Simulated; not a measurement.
Geometry optimisation, DFT LDA, scalar-relativistic, plane waves, PAW.

Input:

```yaml
crystal:
  lattice:
    - [6.565, 0.0, 0.0]
    - [0.0, 6.565, 0.0]
    - [0.0, 0.0, 5.9583]
  atoms:
    - { symbol: Zr, position: [0.0, 0.5, 0.25] }
    - { symbol: Zr, position: [0.0, 0.0, 0.0] }
    - { symbol: Si, position: [0.0, 0.0, 0.5] }
    - { symbol: Si, position: [0.5, 0.0, 0.25] }
    - { symbol: O, position: [0.5, 0.3156, 0.8211] }
    - { symbol: O, position: [0.6844, 0.0, 0.0711] }
    - { symbol: O, position: [0.0, 0.1844, 0.3211] }
    - { symbol: O, position: [0.3156, 0.0, 0.0711] }
    - { symbol: O, position: [0.5, 0.1844, 0.4289] }
    - { symbol: O, position: [0.1844, 0.0, 0.6789] }
    - { symbol: O, position: [0.5, 0.8156, 0.4289] }
    - { symbol: O, position: [0.3156, 0.5, 0.1789] }
    - { symbol: Zr, position: [0.5, 0.0, 0.75] }
    - { symbol: Zr, position: [0.5, 0.5, 0.5] }
    - { symbol: Si, position: [0.5, 0.5, 0.0] }
    - { symbol: Si, position: [0.0, 0.5, 0.75] }
    - { symbol: O, position: [0.0, 0.8156, 0.3211] }
    - { symbol: O, position: [0.1844, 0.5, 0.5711] }
    - { symbol: O, position: [0.5, 0.6844, 0.8211] }
    - { symbol: O, position: [0.8156, 0.5, 0.5711] }
    - { symbol: O, position: [0.0, 0.6844, 0.9289] }
    - { symbol: O, position: [0.6844, 0.5, 0.1789] }
    - { symbol: O, position: [0.0, 0.3156, 0.9289] }
    - { symbol: O, position: [0.8156, 0.0, 0.6789] }
    - { symbol: Si, position: [0.7754931, 0.7268896, 0.7541365] }
basis:
  ecutwfc: 420.0
kpoints:
  mp_grid: { grid: [2, 2, 2] }
hamiltonian:
  xc: lda
  pseudopotentials: { kind: paw, paw: { folder: soft_1 } }
scf:
  occupations: { method: fermi_dirac, width: 0.05 }
  lower_state_search: "off"
relax:
  f_tol: 0.08
  max_steps: 25
  adjacent_minimum: "off"
```

Command:

```bash
$ dft run input.yaml --threads 2 --pin off --max-ram 5120MiB --backend cpu --events-out ev --progress --plain --runs-dir out
```

Task: Where does it end, and by what steps?

Result: The run ended unconverged. Limits of this set-up: coarse k mesh, PAW files made for another functional, a small cell, in which the defect meets its images. After 24 steps the energy has fallen by 6.303 eV; Si16 moved furthest, 1.00 Å. Parted: Si16–O21 (1.61 → 2.79 Å), O19–Si25 (1.87 → 2.52 Å), O20–Si25 (1.86 → 2.87 Å), O24–Si25 (1.87 → 3.02 Å). Joined: Si16–O24 (3.52 → 1.82 Å), O22–Si25 (3.00 → 1.78 Å).

```
step  energy less start (eV)  largest force component (eV/Å)  accepted
   0                  0.0000                           4.601       yes
   1                 -1.9680                           2.183       yes
   2                 -2.8290                           1.246       yes
   3                 -3.4216                           1.617       yes
   4                 -3.7240                           0.799       yes
   5                 -3.8911                           0.853       yes
   6                 -4.2020                           1.091       yes
   7                 -4.3967                           0.891       yes
   8                 -4.5837                           0.757       yes
   9                 -4.7666                           0.621       yes
  10                 -4.9513                           0.973       yes
  11                 -5.0884                           0.557       yes
  12                 -5.2201                           0.731       yes
  13                 -5.2760                           0.336       yes
  14                 -5.4871                           0.601       yes
  15                 -5.4241                           2.422        no
  16                 -5.6384                           0.453       yes
  17                 -5.7250                           0.378       yes
  18                 -5.8247                           0.637       yes
  19                 -6.0062                           1.096       yes
  20                 -6.0744                           1.846       yes
  21                 -6.0938                           0.695       yes
  22                 -6.2575                           0.527       yes
  23                 -6.3020                           0.114       yes
  24                 -6.3029                           0.093       yes
```

```xyz
25
Lattice="6.5650 0.0000 0.0000 0.0000 6.5650 0.0000 0.0000 0.0000 5.9583" Properties=species:S:1:pos:R:3
Zr -0.038 3.333 1.411
Zr 0.220 0.131 0.132
Si 0.209 0.112 3.025
Si 3.430 -0.042 1.575
O 3.234 2.051 4.947
O 4.665 0.188 0.546
O 0.427 1.201 1.849
O 2.275 -0.143 0.452
O 3.157 1.119 2.670
O 1.312 0.017 4.182
O 3.460 5.276 2.623
O 2.123 3.263 1.201
Zr 3.435 -0.048 4.519
Zr 2.952 3.204 3.094
Si 3.109 3.331 -0.042
Si -0.602 2.576 4.108
O -0.019 5.366 2.140
O 0.843 3.039 3.381
O 2.778 4.430 4.781
O 5.009 2.845 2.673
O 0.202 4.682 5.745
O 4.560 3.858 0.477
O 0.022 2.147 5.634
O 5.561 0.810 3.945
Si 5.287 4.546 4.967
```

Run time: 2.1 min on 2 threads of Intel(R) Xeon(R) Platinum 8259CL CPU @ 2.50GHz (Skylake/Cascade Lake) (shared host), peak memory 0.73 GiB.
